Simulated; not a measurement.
# The first electron to leave Es⁵⁺

Es⁵⁺ stands in [Rn] 5f8. From which sub-shell is an electron easiest to take? Each removal is a run of its own. The parent's configuration is the lowest that an earlier search found at this level.

The numbers are computed with a radial shooting solver on a logarithmic mesh, Libxc functionals (scalar-relativistic Kohn-Sham, PBE, spin-polarised, spherical densities, finite nucleus; open shells are filled with parallel spins first), except any that are marked as measured or tabulated.

5 further runs of the same task are left out: 1 that didn't finish, 4 set aside as unsound or not needed.

**1. The system**

| Property | Result |
| --- | --- |
| element | einsteinium (Z = 99) |
| charge | +5 |
| electrons | 94 |
| configuration | [Rn] 5f8 |
| nuclear rms radius | 5.8505 fm |

The outer shells:

Es⁵⁺
```
[Rn] core
5f [↑↓][↑ ][↑ ][↑ ][↑ ][↑ ][↑ ]
```

In the logs a row gives level, spin channel, occupation and eigenvalue; Etot, Ekin, Encl (electron-nucleus), Eh (Hartree) and Exc are energies, all in hartree; err is the last residual, it the number of iterations.

**2. The parent, Es⁵⁺**

The parent was computed earlier with the same settings: E = -33789.359756 hartree. Its outer levels (eV):

```
  level  occupation  energy (eV)
  5d up           5      -200.18
5d down           5      -196.02
  6s up           1      -120.59
6s down           1      -117.14
  6p up           3      -82.757
6p down           3      -80.319
  5f up           7      -69.659
5f down           1      -65.591
```

**3. Remove 5f: [Rn] 5f7**

Settings of this run:

```text
Z 99
configuration [Rn] 5f7
relativity scalar-relativistic
functional pbe,pbe
spin polarised
nucleus finite rms 5.8505 fm
c 137.035999084
```

What it wrote:

```text
1s      1   1.0000       -5110.91188756
2s      1   1.0000        -986.23635154
2p      1   3.0000        -797.15981542
3s      1   1.0000        -257.21019874
3p      1   3.0000        -205.59379415
3d      1   5.0000        -165.71235865
4s      1   1.0000         -70.64120672
4p      1   3.0000         -53.82255695
4d      1   5.0000         -38.63426459
4f      1   7.0000         -23.18885352
5s      1   1.0000         -18.69763463
5p      1   3.0000         -13.31567199
5d      1   5.0000          -8.11085224
5f      1   7.0000          -3.26302709
6s      1   1.0000          -5.08218554
6p      1   3.0000          -3.63393111
1s      2   1.0000       -5110.91200595
2s      2   1.0000        -986.23495172
2p      2   3.0000        -797.15837196
3s      2   1.0000        -257.16770562
3p      2   3.0000        -205.54854722
3d      2   5.0000        -165.67663634
4s      2   1.0000         -70.61464275
4p      2   3.0000         -53.80068691
4d      2   5.0000         -38.60953422
4f      2   7.0000         -23.14863550
5s      2   1.0000         -18.56862487
5p      2   3.0000         -13.15183855
5d      2   5.0000          -7.92302817
5f      2   0.0000          -3.07876446
6s      2   1.0000          -4.92978641
6p      2   3.0000          -3.52603608
Etot -33786.61637343374
Ekin 41060.006843609255
Encl -86454.51190458972
Eh 12144.829049416763
Exc -536.9403618700414
err 1.712673260446271e-08
it 15
```

E − E(parent) = 74.651 eV.

**4. Remove 6p: [Hg] 5f8 6p5**

Input: that of step 3 with these lines changed.

```diff
@@ -1,3 +1,3 @@
 Z 99
-configuration [Rn] 5f7
+configuration [Hg] 5f8 6p5
 relativity scalar-relativistic
```

What it wrote:

```text
1s      1   1.0000       -5110.78369167
2s      1   1.0000        -986.08404703
2p      1   3.0000        -797.00886098
3s      1   1.0000        -257.03212025
3p      1   3.0000        -205.41559033
3d      1   5.0000        -165.53531470
4s      1   1.0000         -70.46980808
4p      1   3.0000         -53.65266842
4d      1   5.0000         -38.46426974
4f      1   7.0000         -23.01502322
5s      1   1.0000         -18.52879147
5p      1   3.0000         -13.15254654
5d      1   5.0000          -7.96077909
5f      1   7.0000          -3.15098827
6s      1   1.0000          -5.01200948
6p      1   3.0000          -3.59058058
1s      2   1.0000       -5110.78165561
2s      2   1.0000        -986.08181102
2p      2   3.0000        -797.00601875
3s      2   1.0000        -256.99565152
3p      2   3.0000        -205.37673096
3d      2   5.0000        -165.50439628
4s      2   1.0000         -70.44572341
4p      2   3.0000         -53.63241993
4d      2   5.0000         -38.44150414
4f      2   7.0000         -22.97945295
5s      2   1.0000         -18.41794140
5p      2   3.0000         -13.01326428
5d      2   5.0000          -7.79919439
5f      2   1.0000          -2.98068495
6s      2   1.0000          -4.85129504
6p      2   2.0000          -3.46086524
Etot -33786.15727658196
Ekin 41058.96381994297
Encl -86466.79024600235
Eh 12158.84399428829
Exc -537.1748448108717
err 1.4512038417555092e-08
it 15
```

E − E(parent) = 87.144 eV.

**5. Remove 6s: [Xe] 4f14 5d10 5f8 6s1 6p6**

Input: that of step 4 with these lines changed.

```diff
@@ -1,3 +1,3 @@
 Z 99
-configuration [Hg] 5f8 6p5
+configuration [Xe] 4f14 5d10 5f8 6s1 6p6
 relativity scalar-relativistic
```

What it wrote:

```text
1s      1   1.0000       -5110.86179275
2s      1   1.0000        -986.15803418
2p      1   3.0000        -797.08209994
3s      1   1.0000        -257.10504483
3p      1   3.0000        -205.48839321
3d      1   5.0000        -165.60809526
4s      1   1.0000         -70.54341083
4p      1   3.0000         -53.72625429
4d      1   5.0000         -38.53783770
4f      1   7.0000         -23.08847364
5s      1   1.0000         -18.60128501
5p      1   3.0000         -13.22472776
5d      1   5.0000          -8.03125429
5f      1   7.0000          -3.21052121
6s      1   1.0000          -5.05900392
6p      1   3.0000          -3.62295638
1s      2   1.0000       -5110.85811152
2s      2   1.0000        -986.15474798
2p      2   3.0000        -797.07887755
3s      2   1.0000        -257.06733593
3p      2   3.0000        -205.44838325
3d      2   5.0000        -165.57612070
4s      2   1.0000         -70.51792450
4p      2   3.0000         -53.70436829
4d      2   5.0000         -38.51319037
4f      2   7.0000         -23.05093321
5s      2   1.0000         -18.48764439
5p      2   3.0000         -13.08075588
5d      2   5.0000          -7.86140075
5f      2   1.0000          -3.03167908
6s      2   0.0000          -4.89215470
6p      2   3.0000          -3.49887627
Etot -33784.76612378832
Ekin 41056.375379739846
Encl -86456.56357329543
Eh 12152.494382392695
Exc -537.0723126254388
err 1.9623648861337915e-08
it 15
```

E − E(parent) = 125.00 eV.

**6. Remove 5d: [Xe] 4f14 5d9 5f8 6s2 6p6**

Settings of this run:

```text
Z 99
configuration [Xe] 4f14 5d9 5f8 6s2 6p6
relativity scalar-relativistic
functional pbe,pbe
spin polarised
nucleus finite rms 5.8505 fm
c 137.035999084
```

What it wrote:

```text
1s      1   1.0000       -5111.12886743
2s      1   1.0000        -986.44646066
2p      1   3.0000        -797.37074429
3s      1   1.0000        -257.36439888
3p      1   3.0000        -205.74704352
3d      1   5.0000        -165.87226326
4s      1   1.0000         -70.78737727
4p      1   3.0000         -53.96740726
4d      1   5.0000         -38.77906285
4f      1   7.0000         -23.32901393
5s      1   1.0000         -18.81458673
5p      1   3.0000         -13.41904467
5d      1   5.0000          -8.19655828
5f      1   7.0000          -3.31626839
6s      1   1.0000          -5.10646813
6p      1   3.0000          -3.64723441
1s      2   1.0000       -5111.12877231
2s      2   1.0000        -986.43556227
2p      2   3.0000        -797.36090717
3s      2   1.0000        -257.32259751
3p      2   3.0000        -205.70247980
3d      2   5.0000        -165.83325912
4s      2   1.0000         -70.75510974
4p      2   3.0000         -53.94017595
4d      2   5.0000         -38.74788106
4f      2   7.0000         -23.28373522
5s      2   1.0000         -18.66539094
5p      2   3.0000         -13.23590394
5d      2   4.0000          -7.99498855
5f      2   1.0000          -3.13017667
6s      2   1.0000          -4.96657370
6p      2   3.0000          -3.55138563
Etot -33781.77297911845
Ekin 41055.00013902464
Encl -86433.37334820846
Eh 12133.271164400277
Exc -536.6709343348982
err 1.496005108877114e-08
it 15
```

E − E(parent) = 206.45 eV.

**7. Ion rearranged (move 5f to 7s after a removal): [Rn] 5f6 7s1**

Settings of this run:

```text
Z 99
configuration [Rn] 5f6 7s1
relativity scalar-relativistic
functional pbe,pbe
spin polarised
nucleus finite rms 5.8505 fm
c 137.035999084
```

What it wrote:

```text
1s      1   1.0000       -5111.27906291
2s      1   1.0000        -986.62204571
2p      1   3.0000        -797.54476895
3s      1   1.0000        -257.61221558
3p      1   3.0000        -205.99549088
3d      1   5.0000        -166.11430593
4s      1   1.0000         -71.03502773
4p      1   3.0000         -54.21496792
4d      1   5.0000         -39.02619087
4f      1   7.0000         -23.58263023
5s      1   1.0000         -19.06837833
5p      1   3.0000         -13.67394743
5d      1   5.0000          -8.45054652
5f      1   6.0000          -3.55535938
6s      1   1.0000          -5.32234943
6p      1   3.0000          -3.83168101
7s      1   1.0000          -2.14679025
1s      2   1.0000       -5111.27821536
2s      2   1.0000        -986.62021715
2p      2   3.0000        -797.54295154
3s      2   1.0000        -257.57357355
3p      2   3.0000        -205.95439052
3d      2   5.0000        -166.08174536
4s      2   1.0000         -71.01047825
4p      2   3.0000         -54.19449246
4d      2   5.0000         -39.00302423
4f      2   7.0000         -23.54559325
5s      2   1.0000         -18.95084880
5p      2   3.0000         -13.52536960
5d      2   5.0000          -8.28059242
5f      2   0.0000          -3.38635877
6s      2   1.0000          -5.18306554
6p      2   3.0000          -3.72673255
7s      2   0.0000          -2.07864580
Etot -33785.299663759186
Ekin 41059.53910871603
Encl -86419.44134452086
Eh 12110.82496712957
Exc -536.222395083928
err 7.999267118880282e-09
it 15
```

E − E(parent) = 110.48 eV.

**8. Ion rearranged (move 5f to 7p after a removal): [Rn] 5f6 7p1**

Input: that of step 7 with these lines changed.

```diff
@@ -1,3 +1,3 @@
 Z 99
-configuration [Rn] 5f6 7s1
+configuration [Rn] 5f6 7p1
 relativity scalar-relativistic
```

What it wrote:

```text
1s      1   1.0000       -5111.33317503
2s      1   1.0000        -986.67580734
2p      1   3.0000        -797.59849880
3s      1   1.0000        -257.66611518
3p      1   3.0000        -206.04938632
3d      1   5.0000        -166.16821027
4s      1   1.0000         -71.08893858
4p      1   3.0000         -54.26879038
4d      1   5.0000         -39.07996620
4f      1   7.0000         -23.63642895
5s      1   1.0000         -19.12191756
5p      1   3.0000         -13.72713661
5d      1   5.0000          -8.50318080
5f      1   6.0000          -3.60650102
6s      1   1.0000          -5.37240155
6p      1   3.0000          -3.87698683
7p      1   1.0000          -1.73089745
1s      2   1.0000       -5111.33265595
2s      2   1.0000        -986.67420623
2p      2   3.0000        -797.59669643
3s      2   1.0000        -257.62755525
3p      2   3.0000        -206.00832622
3d      2   5.0000        -166.13571165
4s      2   1.0000         -71.06455445
4p      2   3.0000         -54.24855148
4d      2   5.0000         -39.05707326
4f      2   7.0000         -23.59962215
5s      2   1.0000         -19.00432521
5p      2   3.0000         -13.57870653
5d      2   5.0000          -8.33369606
5f      2   0.0000          -3.43844716
6s      2   1.0000          -5.23414834
6p      2   3.0000          -3.77558199
7p      2   0.0000          -1.66348549
Etot -33784.85402026093
Ekin 41058.78454785608
Encl -86413.37621321942
Eh 12105.890551894796
Exc -536.1529067923786
err 9.59707324917638e-09
it 15
```

E − E(parent) = 122.61 eV.

**9. Ion rearranged (move 5f to 6d after a removal): [Rn] 5f6 6d1**

Input: that of step 8 with these lines changed.

```diff
@@ -1,3 +1,3 @@
 Z 99
-configuration [Rn] 5f6 7p1
+configuration [Rn] 5f6 6d1
 relativity scalar-relativistic
```

What it wrote:

```text
1s      1   1.0000       -5111.17416092
2s      1   1.0000        -986.51291799
2p      1   3.0000        -797.43548562
3s      1   1.0000        -257.50551380
3p      1   3.0000        -205.88893121
3d      1   5.0000        -166.00730500
4s      1   1.0000         -70.93050528
4p      1   3.0000         -54.11053725
4d      1   5.0000         -38.92179451
4f      1   7.0000         -23.47838054
5s      1   1.0000         -18.96733964
5p      1   3.0000         -13.57316009
5d      1   5.0000          -8.34974602
5f      1   6.0000          -3.45935285
6s      1   1.0000          -5.23326649
6p      1   3.0000          -3.75500350
6d      1   1.0000          -2.35818980
1s      2   1.0000       -5111.17432772
2s      2   1.0000        -986.51018922
2p      2   3.0000        -797.43290912
3s      2   1.0000        -257.46700858
3p      2   3.0000        -205.84792386
3d      2   5.0000        -165.97434484
4s      2   1.0000         -70.90566625
4p      2   3.0000         -54.08994061
4d      2   5.0000         -38.89838319
4f      2   7.0000         -23.44111321
5s      2   1.0000         -18.84824073
5p      2   3.0000         -13.42358451
5d      2   5.0000          -8.17944394
5f      2   0.0000          -3.28758220
6s      2   1.0000          -5.08578550
6p      2   3.0000          -3.63772861
6d      2   0.0000          -2.27666854
Etot -33785.568644020794
Ekin 41059.34451395972
Encl -86428.87976267302
Eh 12120.38214797077
Exc -536.4155432782538
err 9.351131500457726e-09
it 15
```

E − E(parent) = 103.16 eV.

**10. Summary of results**

```
                                          case         final configuration  Δ-SCF (eV)  −ε of the level emptied (eV)
                                     remove 5f                    [Rn] 5f7      74.651                        65.591
                                     remove 6p                [Hg] 5f8 6p5      87.144                        80.319
ion rearranged (move 5f to 6d after a removal)                [Rn] 5f6 6d1      103.16                             -
ion rearranged (move 5f to 7s after a removal)                [Rn] 5f6 7s1      110.48                             -
ion rearranged (move 5f to 7p after a removal)                [Rn] 5f6 7p1      122.61                             -
                                     remove 6s  [Xe] 4f14 5d10 5f8 6s1 6p6      125.00                        117.14
                                     remove 5d   [Xe] 4f14 5d9 5f8 6s2 6p6      206.45                        196.02
```

In words: Removal from 5f costs least (74.651 eV), ahead of 6p (87.144 eV). 5f is also the highest occupied level of the parent. NIST lists 71 eV (theoretical), between the same two configurations. Open shells are spherical and high-spin; term and fine-structure splittings are not resolved. Spin-orbit splitting is averaged out at the scalar-relativistic level.

Time and hardware: 8 timed runs behind this took 0.43 to 0.44 s of wall time each (median 0.43 s), on one thread (processor not recorded).
